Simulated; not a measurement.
# C3H3F3O: single points with varied inputs, part 2 of 2

Gaussian basis; the settings change from run to run. The steps go on from the part before.

## (7) LC-wPBE/def2-TZVPD

This run has atoms shaken by 0.03 Å.

The input, in.yaml:

```yaml
crystal:
  periodic: [false, false, false]
  atoms:
    - {symbol: F, position_ang: [-1.897558, -0.032783, 1.076959]}
    - {symbol: C, position_ang: [-1.125801, 0.586034, 0.019737]}
    - {symbol: C, position_ang: [-0.059647, -0.397254, -0.362076]}
    - {symbol: F, position_ang: [-0.517356, -1.491954, -0.756725]}
    - {symbol: O, position_ang: [0.997799, 0.117488, -1.111731]}
    - {symbol: C, position_ang: [1.364281, -0.340872, 0.190824]}
    - {symbol: F, position_ang: [1.655806, 0.584211, 1.073072]}
    - {symbol: H, position_ang: [-0.661483, 1.539322, 0.423213]}
    - {symbol: H, position_ang: [-1.745627, 0.748170, -0.836695]}
    - {symbol: H, position_ang: [2.031894, -1.235242, 0.189519]}
basis:
  gaussian: {orbitals: def2-TZVPD}
hamiltonian: {xc: {name: LC-wPBE}}
output: {forces: true}
```

Run with:

```console
$ dft run in.yaml --threads 4 --pin off --events-out ev --progress --plain --max-ram 10444MiB
```

Standard output:

```text
Functional definition: LC-wPBE
  name "LC-wPBE"
  cite "Vydrov & Scuseria, J. Chem. Phys. 125, 234109 (2006) doi:10.1063/1.2409292"
  cite "Heyd & Scuseria, J. Chem. Phys. 120, 7274 (2004) doi:10.1063/1.1668634"
  cite "Ernzerhof & Perdew, J. Chem. Phys. 109, 3313 (1998) doi:10.1063/1.476928"
  cite "Perdew, Burke & Ernzerhof, Phys. Rev. Lett. 77, 3865 (1996) doi:10.1103/PhysRevLett.77.3865"
  parent pbe
  parameter omega = 0.4/bohr
  exchange = pbe_x_sr(omega) + exact_x_lr(omega)
  correlation = pbe_c
1450 factors; their error is unknown
539 factors; integrals over basis functions are off by at most 4.0e-5 eV
mean field evaluation 1: about -13350.1065 eV, gradient 5.0e1 eV
mean field evaluation 2: about -13350.2638 eV, gradient 5.2e1 eV
mean field evaluation 4: about -13353.9000 eV, gradient 2.5e0 eV
mean field evaluation 8: about -13353.9149 eV, gradient 6.2e-2 eV
mean field evaluation 16: about -13353.8710 eV, gradient 7.0e-4 eV
mean field -13353.87095717 eV, -490.7457060970 hartree, gradient 4.2e-5 eV, S^2 0.000000; 0 other end points of the search recorded, 0 dependent functions left out
the calculation of the forces begins
reference -13353.87095718 eV, -490.7457060974 hartree; 28, 28 occupied and 270, 270 virtual orbitals, 1450 factors
Total energy: -13353.87095718 eV, -490.7457060974 hartree
Atom 0 at    -1.897558    -0.032783     1.076959 Å, force     0.907238     1.042008    -1.587201 eV/Å
Atom 1 at    -1.125801     0.586034     0.019737 Å, force     0.541122    -0.068163     2.536357 eV/Å
Atom 2 at    -0.059647    -0.397254    -0.362076 Å, force     3.598214     3.688336     2.541484 eV/Å
Atom 3 at    -0.517356    -1.491954    -0.756725 Å, force    -1.825209    -4.273060    -1.679309 eV/Å
Atom 4 at     0.997799     0.117488    -1.111731 Å, force     0.556868     0.220160     0.446108 eV/Å
Atom 5 at     1.364281    -0.340872     0.190824 Å, force    -2.406479    -1.383969    -2.122819 eV/Å
Atom 6 at     1.655806     0.584211     1.073072 Å, force     0.622622     0.843091     0.624961 eV/Å
Atom 7 at    -0.661483     1.539322     0.423213 Å, force    -0.731583    -1.186249    -0.537750 eV/Å
Atom 8 at    -1.745627     0.748170    -0.836695 Å, force    -0.693304     0.260639    -0.385458 eV/Å
Atom 9 at     2.031894    -1.235242     0.189519 Å, force    -0.569489     0.857207     0.163627 eV/Å
Dipole moment:     0.140463     0.048654    -0.105016 e Å
```

Run time: 9.5 s. Hardware: 4 threads of Intel Xeon at 2.50GHz, shared host; peak memory 0.75 GiB.

Largest force 5.745 eV/Å, dipole 0.87 D.

## (8) PBEsol/def2-TZVPP

Set apart from the defaults: multiplicity 3, atoms shaken by 0.03 Å, D3(BJ) with three-body dispersion.

The input, in.yaml:

```yaml
crystal:
  periodic: [false, false, false]
  atoms:
    - {symbol: F, position_ang: [-1.858878, -0.035226, 1.090875]}
    - {symbol: C, position_ang: [-1.074968, 0.557453, 0.078582]}
    - {symbol: C, position_ang: [0.024837, -0.396764, -0.362403]}
    - {symbol: F, position_ang: [-0.514877, -1.529380, -0.766467]}
    - {symbol: O, position_ang: [0.991112, 0.107257, -1.142617]}
    - {symbol: C, position_ang: [1.308453, -0.390644, 0.216326]}
    - {symbol: F, position_ang: [1.759843, 0.565549, 1.070877]}
    - {symbol: H, position_ang: [-0.685064, 1.494966, 0.448995]}
    - {symbol: H, position_ang: [-1.741602, 0.753231, -0.802471]}
    - {symbol: H, position_ang: [1.951947, -1.221286, 0.182223]}
basis:
  gaussian: {orbitals: def2-TZVPP}
magnetization: {spin_polarized: true, initial_magnetization: 2}
hamiltonian: {xc: {name: PBEsol}, dispersion: d3bjatm}
```

Launched as before.

Standard output:

```text
Functional definition: PBEsol
  name "PBEsol"
  cite "Perdew et al., Phys. Rev. Lett. 100, 136406 (2008) doi:10.1103/PhysRevLett.100.136406"
  cite "Perdew, Burke & Ernzerhof, Phys. Rev. Lett. 77, 3865 (1996) doi:10.1103/PhysRevLett.77.3865"
  parent pbesol
  exchange = pbesol_x
  correlation = pbesol_c
1336 factors; their error is unknown
mean field evaluation 1: about -13288.4389 eV, gradient 4.3e1 eV
mean field evaluation 2: about -13264.6676 eV, gradient 8.6e1 eV
mean field evaluation 4: about -13294.3727 eV, gradient 2.1e1 eV
mean field evaluation 8: about -13296.1600 eV, gradient 9.5e0 eV
mean field evaluation 16: about -13296.7476 eV, gradient 2.2e0 eV
mean field evaluation 32: about -13296.7487 eV, gradient 6.7e-6 eV
mean field evaluation 64: about -13296.7305 eV, gradient 4.6e-1 eV
mean field evaluation 96: about -13296.7009 eV, gradient 1.5e-1 eV
mean field -13296.74867211 eV, -488.6465008400 hartree, gradient 6.7e-6 eV, S^2 2.002119; 10 other end points of the search recorded, 0 dependent functions left out
reference -13296.74870798 eV, -488.6465021583 hartree; 29, 27 occupied and 230, 232 virtual orbitals, 1336 factors
Total energy: -13296.80800534 eV, -488.6486812962 hartree
```

It took 43 s on 4 threads of Intel Xeon at 2.50GHz, shared host; peak memory 0.93 GiB.

⟨S²⟩ 2.002.

## (9) B2GP-PLYP/aug-pcseg-2

Set apart from the defaults: charge +1, multiplicity 2, density fitting with cc-pVTZ-jkfit.

The input, in.yaml:

```yaml
crystal:
  periodic: [false, false, false]
  atoms:
    - {symbol: F, position_ang: [-1.860125, 0.025176, 1.083540]}
    - {symbol: C, position_ang: [-1.108790, 0.560118, 0.067631]}
    - {symbol: C, position_ang: [-0.030786, -0.400679, -0.324789]}
    - {symbol: F, position_ang: [-0.516645, -1.575434, -0.766498]}
    - {symbol: O, position_ang: [1.009692, 0.121731, -1.102504]}
    - {symbol: C, position_ang: [1.332414, -0.359548, 0.168976]}
    - {symbol: F, position_ang: [1.706193, 0.577547, 1.054908]}
    - {symbol: H, position_ang: [-0.658059, 1.495357, 0.403063]}
    - {symbol: H, position_ang: [-1.758080, 0.743980, -0.793681]}
    - {symbol: H, position_ang: [1.967385, -1.239448, 0.212456]}
basis:
  gaussian: {orbitals: aug-pcseg-2, fitting: {mean_field: cc-pVTZ-jkfit}}
total_charge: 1
magnetization: {spin_polarized: true, initial_magnetization: 1}
hamiltonian: {xc: {name: B2GP-PLYP}}
```

Same command.

Standard output:

```text
Functional definition: B2GP-PLYP
  name "B2GP-PLYP"
  cite "Karton, Tarnopolsky, Lamère, Schatz & Martin, J. Phys. Chem. A 112, 12868 (2008) doi:10.1021/jp801805p"
  cite "Becke, Phys. Rev. A 38, 3098 (1988) doi:10.1103/PhysRevA.38.3098"
  cite "Lee, Yang & Parr, Phys. Rev. B 37, 785 (1988) doi:10.1103/PhysRevB.37.785"
  parameter a = 0.65
  parameter c = 0.36
  exchange = (1 - a)*b88_x + a*exact_x
  correlation = (1 - c)*lyp_c + c*(mp2_os + mp2_ss)
643 factors; integrals over basis functions are off by at most 7.6e-1 eV
mean field evaluation 1: about -13317.6087 eV, gradient 4.0e1 eV
mean field evaluation 2: about -13317.6073 eV, gradient 4.0e1 eV
mean field evaluation 4: about -13322.5517 eV, gradient 5.1e0 eV
mean field evaluation 8: about -13322.7349 eV, gradient 2.8e-1 eV
mean field evaluation 16: about -13322.7385 eV, gradient 7.6e-3 eV
mean field evaluation 32: about -13322.7385 eV, gradient 9.2e-6 eV
mean field -13322.73852731 eV, -489.6016104021 hartree, gradient 9.2e-6 eV, S^2 0.760560; 2 other end points of the search recorded, 0 dependent functions left out
7 core orbitals not correlated: weight in the atoms' cores, before any rotation towards them, 1.000 or more for the frozen orbitals, at most 0.000 for the correlated occupied ones
reference -13322.73865348 eV, -489.6016150387 hartree; 21, 20 occupied and 363, 364 virtual orbitals, 643 factors
second order -44.45545062 eV of doubles, -0.00000000 eV of singles
Total energy: -13338.74261570 eV, -490.1897498025 hartree
```

Wall time 79 s (4 threads of Intel Xeon at 2.50GHz, shared host); peak memory 1.3 GiB.

⟨S²⟩ 0.761.

## (10) revPBE0/def2-mTZVP

Options: charge -1, multiplicity 2, D3(BJ) with three-body dispersion, the search for lower states set to light.

Edit in.yaml of step 9 so:

```diff
@@ -14,5 +14,6 @@
 basis:
-  gaussian: {orbitals: aug-pcseg-2, fitting: {mean_field: cc-pVTZ-jkfit}}
-total_charge: 1
+  gaussian: {orbitals: def2-mTZVP}
+total_charge: -1
 magnetization: {spin_polarized: true, initial_magnetization: 1}
-hamiltonian: {xc: {name: B2GP-PLYP}}
+hamiltonian: {xc: {name: revPBE0}, dispersion: d3bjatm}
+scf: {lower_state_search: light}
```

Same command.

Standard output:

```text
Functional definition: revPBE0
  name "revPBE0"
  cite "Zhang & Yang, Phys. Rev. Lett. 80, 890 (1998) doi:10.1103/PhysRevLett.80.890"
  cite "Adamo & Barone, J. Chem. Phys. 110, 6158 (1999) doi:10.1063/1.478522"
  cite "Perdew, Burke & Ernzerhof, Phys. Rev. Lett. 77, 3865 (1996) doi:10.1103/PhysRevLett.77.3865"
  parameter a = 0.25
  parameter kappa = 1.245
  parameter beta = 0.06672455060314922
  exchange = (1 - a)*pbe_x(kappa = kappa, mu = beta*pi^2/3) + a*exact_x
  correlation = pbe_c(beta = beta)
1265 factors; their error is unknown
mean field evaluation 1: about -13349.4944 eV, gradient 2.3e1 eV
mean field evaluation 2: about -13347.0397 eV, gradient 3.4e1 eV
mean field evaluation 4: about -13351.8547 eV, gradient 2.5e0 eV
mean field evaluation 8: about -13351.8965 eV, gradient 1.3e-1 eV
mean field evaluation 16: about -13351.9049 eV, gradient 6.6e-3 eV
mean field evaluation 32: about -13351.3083 eV, gradient 4.4e0 eV
mean field -13351.90493669 eV, -490.6734561772 hartree, gradient 1.7e-5 eV, S^2 0.751956; 7 other end points of the search recorded, 0 dependent functions left out
reference -13351.90497377 eV, -490.6734575400 hartree; 29, 28 occupied and 118, 119 virtual orbitals, 1265 factors
Total energy: -13352.28450211 eV, -490.6874049492 hartree
```

It took 12 s on 4 threads of Intel Xeon at 2.50GHz, shared host.

⟨S²⟩ 0.752.

## (11) All runs side by side

| level | charge | multiplicity | geometry | functions | energy (eV) | time |
| --- | --- | --- | --- | --- | --- | --- |
| BHLYP/x2c-TZVPPall | 0 | 1 | relaxed | 259 | -13365.855 | 5.5 s |
| RPBE/cc-pVTZ-DK | 1 | 2 | shaken, point charge | 252 | -13357.111 | 13 s |
| rPW86-PBE/def2-TZVPP | 0 | 1 | relaxed | 259 | -13385.665 | 9.6 s |
| revPBE/STO-3G | -1 | 2 | relaxed | 38 | -13158.101 | 0.81 s |
| B97/def2-TZVPP | 0 | 1 | relaxed | 259 | -13357.322 | 12 s |
| LC-wPBE/def2-TZVPD | 0 | 1 | shaken | 298 | -13353.871 | 9.5 s |
| PBEsol/def2-TZVPP | 0 | 3 | shaken | 259 | -13296.808 | 43 s |
| B2GP-PLYP/aug-pcseg-2 | 1 | 2 | relaxed | 391 | -13338.743 | 79 s |
| revPBE0/def2-mTZVP | -1 | 2 | relaxed | 147 | -13352.285 | 12 s |

## (12) What came out

What follows sums up all 2 parts.

| quantity | value |
| --- | --- |
| runs | 9 |
| quickest | revPBE/STO-3G, 0.81 s |
| slowest | B2GP-PLYP/aug-pcseg-2, 79 s |
| spread of total energies, same state and geometry | 28.3 eV |
| dipole, same state and geometry | 0.63 to 0.63 D |

B2GP-PLYP/aug-pcseg-2 took 97 times as long as revPBE/STO-3G. The jobs differ in tasks and options as well as level. The totals spread over 28 eV; they can't be compared across methods or bases. At the PBE0-D4/def2-TZVP geometry and in the same state, runs without warnings or point charges leave forces up to 1.53 eV/Å (rPW86-PBE/def2-TZVPP), against 5.7 eV/Å where the atoms were moved.
